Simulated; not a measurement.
# BGeC (quartet): correlated methods under varied settings, part 2 of 2

Gaussian basis; the settings change from run to run.

**5. NEVPT2(9,7)/STO-3G**

in.yaml

```yaml
crystal:
  periodic: [false, false, false]
  atoms:
    - {symbol: B, position_ang: [0.000000, 0.000000, 1.868135]}
    - {symbol: Ge, position_ang: [0.000000, 0.000000, -0.020967]}
    - {symbol: C, position_ang: [0.000000, 0.000000, -1.847168]}
basis:
  gaussian: {orbitals: STO-3G}
magnetization: {spin_polarized: false, initial_magnetization: 3}
correlation: {method: sc_nevpt2, electrons: outside_noble_gas, active_space: {window: {electrons: 9, orbitals: 7}, states: [{multiplicity: 4, weights: [1, 0.5, 0.5, 0.5]}], root: 2}}
accuracy: high
```

The run is started by

```console
> dft run in.yaml --threads 1 --pin off --events-out ev --progress --plain --max-ram 2393MiB
```

What it wrote:

```text
Functional definition: HF
  name "HF"
  cite "Fock, Z. Phys. 61, 126 (1930) doi:10.1007/BF01340294"
  parent pbe
  exchange = exact_x
  correlation = 0
408 factors; integrals over basis functions are off by at most 3.0e-8 eV
mean field evaluation 1: about -57497.3531 eV, gradient 1.2e1 eV
mean field evaluation 2: about -57497.3949 eV, gradient 1.2e1 eV
mean field evaluation 4: about -57498.8965 eV, gradient 3.6e0 eV
mean field evaluation 8: about -57499.6412 eV, gradient 2.7e0 eV
mean field evaluation 16: about -57500.1631 eV, gradient 1.9e-4 eV
mean field evaluation 32: about -57501.2034 eV, gradient 2.7e-8 eV
mean field evaluation 64: about -57501.2034 eV, gradient 2.8e-5 eV
mean field evaluation 96: about -57500.0194 eV, gradient 7.1e-6 eV
mean field evaluation 128: about -57501.2034 eV, gradient 3.5e-8 eV
mean field evaluation 160: about -57499.8989 eV, gradient 2.7e0 eV
mean field evaluation 192: about -57500.0312 eV, gradient 3.1e0 eV
mean field -57501.20339364 eV, -2113.1302490006 hartree, gradient 1.4e-8 eV, S^2 3.750000; 15 other end points of the search recorded, 0 dependent functions left out
reference -57501.20339364 eV, -2113.1302490006 hartree; 23, 20 occupied and 5, 8 virtual orbitals, 408 factors
state -57501.89586654 eV, -2113.1556969104 hartree
state -57501.12338036 eV, -2113.1273085670 hartree
state -57500.85346508 eV, -2113.1173893632 hartree
state -57500.72364488 eV, -2113.1126185590 hartree
state -57501.89586654 eV, -2113.1556969104 hartree; corrected -57504.08145862 eV, -2113.2360159380 hartree
state -57501.12338036 eV, -2113.1273085670 hartree; corrected -57503.54718995 eV, -2113.2163819266 hartree
state -57500.85346508 eV, -2113.1173893632 hartree; corrected -57503.08493387 eV, -2113.1993943288 hartree
state -57500.72364488 eV, -2113.1126185590 hartree; corrected -57503.62904354 eV, -2113.2193899906 hartree
state -57501.85360202 eV, -2113.1541437181 hartree
state -57501.05479714 eV, -2113.1247881802 hartree
state -57500.95955188 eV, -2113.1212879814 hartree
state -57500.46867855 eV, -2113.1032487191 hartree
state -57501.85360202 eV, -2113.1541437181 hartree; corrected -57504.13020782 eV, -2113.2378074380 hartree
state -57501.05479714 eV, -2113.1247881802 hartree; corrected -57503.60860533 eV, -2113.2186389000 hartree
state -57500.95955188 eV, -2113.1212879814 hartree; corrected -57503.39237608 eV, -2113.2106926218 hartree
state -57500.46867855 eV, -2113.1032487191 hartree; corrected -57503.30164659 eV, -2113.2073583743 hartree
state -57501.85360202 eV, -2113.1541437181 hartree; corrected -57504.13020782 eV, -2113.2378074380 hartree
state -57501.05479714 eV, -2113.1247881802 hartree; corrected -57503.60860533 eV, -2113.2186389000 hartree
state -57500.95955188 eV, -2113.1212879814 hartree; corrected -57503.39237608 eV, -2113.2106926218 hartree
state -57500.46867855 eV, -2113.1032487191 hartree; corrected -57503.30164659 eV, -2113.2073583743 hartree
state -57501.80862279 eV, -2113.1524907619 hartree
state -57500.87706821 eV, -2113.1182567622 hartree
state -57500.86140027 eV, -2113.1176809762 hartree
state -57500.81866387 eV, -2113.1161104425 hartree
state -57501.80862279 eV, -2113.1524907619 hartree; corrected -57503.91846056 eV, -2113.2300258697 hartree
state -57500.87706821 eV, -2113.1182567622 hartree; corrected -57503.05020263 eV, -2113.1981179794 hartree
state -57500.86140027 eV, -2113.1176809762 hartree; corrected -57503.09716017 eV, -2113.1998436371 hartree
state -57500.81866387 eV, -2113.1161104425 hartree; corrected -57503.57145723 eV, -2113.2172737327 hartree
state -57501.85360202 eV, -2113.1541437181 hartree; corrected -57504.13020782 eV, -2113.2378074380 hartree
state -57501.05479714 eV, -2113.1247881802 hartree; corrected -57503.60860533 eV, -2113.2186389000 hartree
state -57500.95955188 eV, -2113.1212879814 hartree; corrected -57503.39237608 eV, -2113.2106926218 hartree
state -57500.46867855 eV, -2113.1032487191 hartree; corrected -57503.30164659 eV, -2113.2073583743 hartree
the orbitals are reached from a further start. From the first start the search ends at -57501.29618771 eV, -2113.1336591201 hartree
WARN: the results are in doubt because another end's mean lies 0.060 eV lower, and its corrected mean 0.028 eV higher
Total energy: -57503.39237608 eV, -2113.2106926218 hartree
In doubt: another end's mean lies 0.060 eV lower, and its corrected mean 0.028 eV higher
```

Run time: 10 s. Hardware: 1 thread of Arm Neoverse V2, shared host.

From the report: 53 determinants; active occupations (of the averaged states) 1.99, 1.96, 1.49, 1.36, 1.02, 0.65, 0.53. The program marks this result as in doubt; its last lines say why.

**6. CCSD(T) on UHF/cc-pVDZ**

in.yaml

```yaml
crystal:
  periodic: [false, false, false]
  atoms:
    - {symbol: B, position_ang: [0.000000, 0.000000, 1.868135]}
    - {symbol: Ge, position_ang: [0.000000, 0.000000, -0.020967]}
    - {symbol: C, position_ang: [0.000000, 0.000000, -1.847168]}
basis:
  gaussian: {orbitals: cc-pVDZ, fitting: {mean_field: def2-universal-jkfit}}
magnetization: {spin_polarized: true, initial_magnetization: 3}
hamiltonian: {pseudopotentials: {relativity: scalar}}
correlation: {method: ccsd_t, electrons: outside_noble_gas}
```

The command is unchanged.

What it wrote:

```text
Functional definition: HF
  name "HF"
  cite "Fock, Z. Phys. 61, 126 (1930) doi:10.1007/BF01340294"
  parent pbe
  exchange = exact_x
  correlation = 0
416 factors; integrals over basis functions are off by at most 3.7e-2 eV
mean field evaluation 1: about -58629.2740 eV, gradient 1.2e1 eV
mean field evaluation 2: about -58629.7114 eV, gradient 1.3e1 eV
mean field evaluation 4: about -58631.6969 eV, gradient 2.3e0 eV
mean field evaluation 8: about -58632.1598 eV, gradient 3.4e-1 eV
mean field evaluation 16: about -58632.1755 eV, gradient 9.1e-2 eV
mean field evaluation 32: about -58632.4135 eV, gradient 2.5e0 eV
mean field evaluation 64: about -58632.1968 eV, gradient 1.8e0 eV
mean field evaluation 96: about -58632.6177 eV, gradient 1.2e-1 eV
mean field evaluation 128: about -58626.1205 eV, gradient 2.1e1 eV
mean field evaluation 160: about -58632.1796 eV, gradient 4.0e-4 eV
mean field evaluation 192: about -58632.5906 eV, gradient 1.5e0 eV
mean field evaluation 224: about -58632.0538 eV, gradient 4.2e0 eV
mean field evaluation 256: about -58632.1750 eV, gradient 3.3e-1 eV
mean field evaluation 288: about -58628.6414 eV, gradient 7.2e0 eV
mean field evaluation 320: about -58632.6152 eV, gradient 1.5e-1 eV
mean field evaluation 352: about -58627.3699 eV, gradient 7.7e0 eV
mean field evaluation 384: about -58628.9381 eV, gradient 7.2e0 eV
mean field evaluation 416: about -58632.1048 eV, gradient 3.9e-1 eV
mean field evaluation 448: about -58631.5207 eV, gradient 5.5e-3 eV
mean field evaluation 480: about -58632.3374 eV, gradient 3.6e0 eV
mean field evaluation 512: about -58631.6707 eV, gradient 2.0e0 eV
mean field evaluation 544: about -58631.5761 eV, gradient 2.0e0 eV
mean field evaluation 576: about -58631.6829 eV, gradient 1.9e-1 eV
mean field evaluation 608: about -58627.5710 eV, gradient 6.1e0 eV
mean field evaluation 640: about -58631.7133 eV, gradient 2.0e-3 eV
mean field evaluation 672: about -58629.7429 eV, gradient 8.3e-1 eV
mean field evaluation 704: about -58631.6706 eV, gradient 3.4e-1 eV
mean field evaluation 736: about -58630.8491 eV, gradient 2.5e-1 eV
mean field evaluation 768: about -58630.8641 eV, gradient 4.2e-1 eV
mean field evaluation 800: about -58632.1796 eV, gradient 2.9e-3 eV
mean field evaluation 832: about -58629.2289 eV, gradient 8.0e-1 eV
mean field evaluation 864: about -58628.9607 eV, gradient 2.4e0 eV
mean field evaluation 896: about -58631.5723 eV, gradient 1.7e-3 eV
mean field evaluation 928: about -58632.3994 eV, gradient 1.5e0 eV
mean field evaluation 960: about -58631.6974 eV, gradient 2.3e0 eV
mean field -58632.66286926 eV, -2154.7106177989 hartree, gradient 6.9e-6 eV, S^2 4.462803; 25 other end points of the search recorded, 0 dependent functions left out
determinant -58632.66286926 eV, -2154.7106177989 hartree, with singles and doubles -58639.17466415 eV, -2154.9499218472 hartree
determinant -58632.61889067 eV, -2154.7090016156 hartree, with singles and doubles -58639.21440241 eV, -2154.9513822016 hartree
determinant -58632.58259176 eV, -2154.7076676553 hartree, with singles and doubles -58638.21304248 eV, -2154.9145829030 hartree
determinant -58632.17958853 eV, -2154.6928575596 hartree, with singles and doubles -58638.92599376 eV, -2154.9407833792 hartree
determinant -58631.71331221 eV, -2154.6757222212 hartree, with singles and doubles -58637.88895570 eV, -2154.9026729334 hartree
determinant -58631.57229450 eV, -2154.6705399156 hartree, with singles and doubles -58638.24246088 eV, -2154.9156640090 hartree
determinant -58631.52073567 eV, -2154.6686451636 hartree, with singles and doubles -58637.95124211 eV, -2154.9049619166 hartree
determinant -58631.31747407 eV, -2154.6611754375 hartree, with singles and doubles -58637.62255625 eV, -2154.8928829341 hartree
determinant -58630.26921705 eV, -2154.6226527027 hartree, with singles and doubles -58636.79084701 eV, -2154.8623181831 hartree
determinant -58632.66286926 eV, -2154.7106177989 hartree, with singles and doubles -58639.24702268 eV, -2154.9525809742 hartree
determinant -58632.61889067 eV, -2154.7090016156 hartree, with singles and doubles -58639.28982256 eV, -2154.9541538407 hartree
determinant -58632.17958853 eV, -2154.6928575596 hartree, with singles and doubles -58638.95245074 eV, -2154.9417556552 hartree
determinant -58632.28831493 eV, -2154.6968531813 hartree, with singles and doubles -58639.24593942 eV, -2154.9525411652 hartree
16 core orbitals not correlated: weight in the atoms' cores, before any rotation towards them, 0.998 or more for the frozen orbitals, at most 0.001 for the correlated occupied ones
reference -58632.66286926 eV, -2154.7106177989 hartree; 7, 4 occupied and 32, 35 virtual orbitals, 416 factors
second order -5.27632992 eV of doubles, -0.00000000 eV of singles
cycle   1  -6.58415560 eV  change   -2.2e-6 eV  update   5.4e-6
perturbative correction -0.51033439 eV, -0.0187544427 hartree
Total energy: -58639.75735925 eV, -2154.9713354971 hartree
Relativity: scalar
```

Wall time 29 s (1 thread of Arm Neoverse V2, shared host).

From the report: ⟨S²⟩ of the determinant 4.463 (pure quartet: 3.75); correlation -7.0945 eV; T1 0.084; largest double amplitude 0.12. The determinant is far from a pure spin state, so its energy mixes those of several spin states (harmless only where they are near-degenerate, as at dissociation).

**7. All runs side by side**

 † marks a result that the program doubts.

```csv
level,correlated,functions,energy (eV),time
"CASSCF(3,5)/cc-pVDZ (mean of several states)",,55,-58165.4009,15 s
BCCD(T) on UHF/cc-pVDZ (beside a point charge),outside noble gas,55,-58173.9262,7.5 s
BCCD on ROHF/cc-pVDZ (beside a point charge),outside noble gas,55,-58172.5550,16 s
"NEVPT2(9,7)/STO-3G (excited root 2 of an average) †",outside noble gas,28,-57503.3924,10 s
CCSD(T) on UHF/cc-pVDZ (relativity set),outside noble gas,55,-58639.7574,29 s
```

**8. What came out**

The summary covers parts 1 to 2.

| quantity | value |
| --- | --- |
| runs | 5 |
| quickest | BCCD(T) on UHF/cc-pVDZ (beside a point charge), 7.5 s |
| slowest | CCSD(T) on UHF/cc-pVDZ (relativity set), 29 s |

What this shows: Total energies in different bases, with other cores or another treatment of relativity can't be set against each other. CCSD(T) on UHF/cc-pVDZ (relativity set) took 4 times as long as BCCD(T) on UHF/cc-pVDZ (beside a point charge); the jobs differ in more than the method.
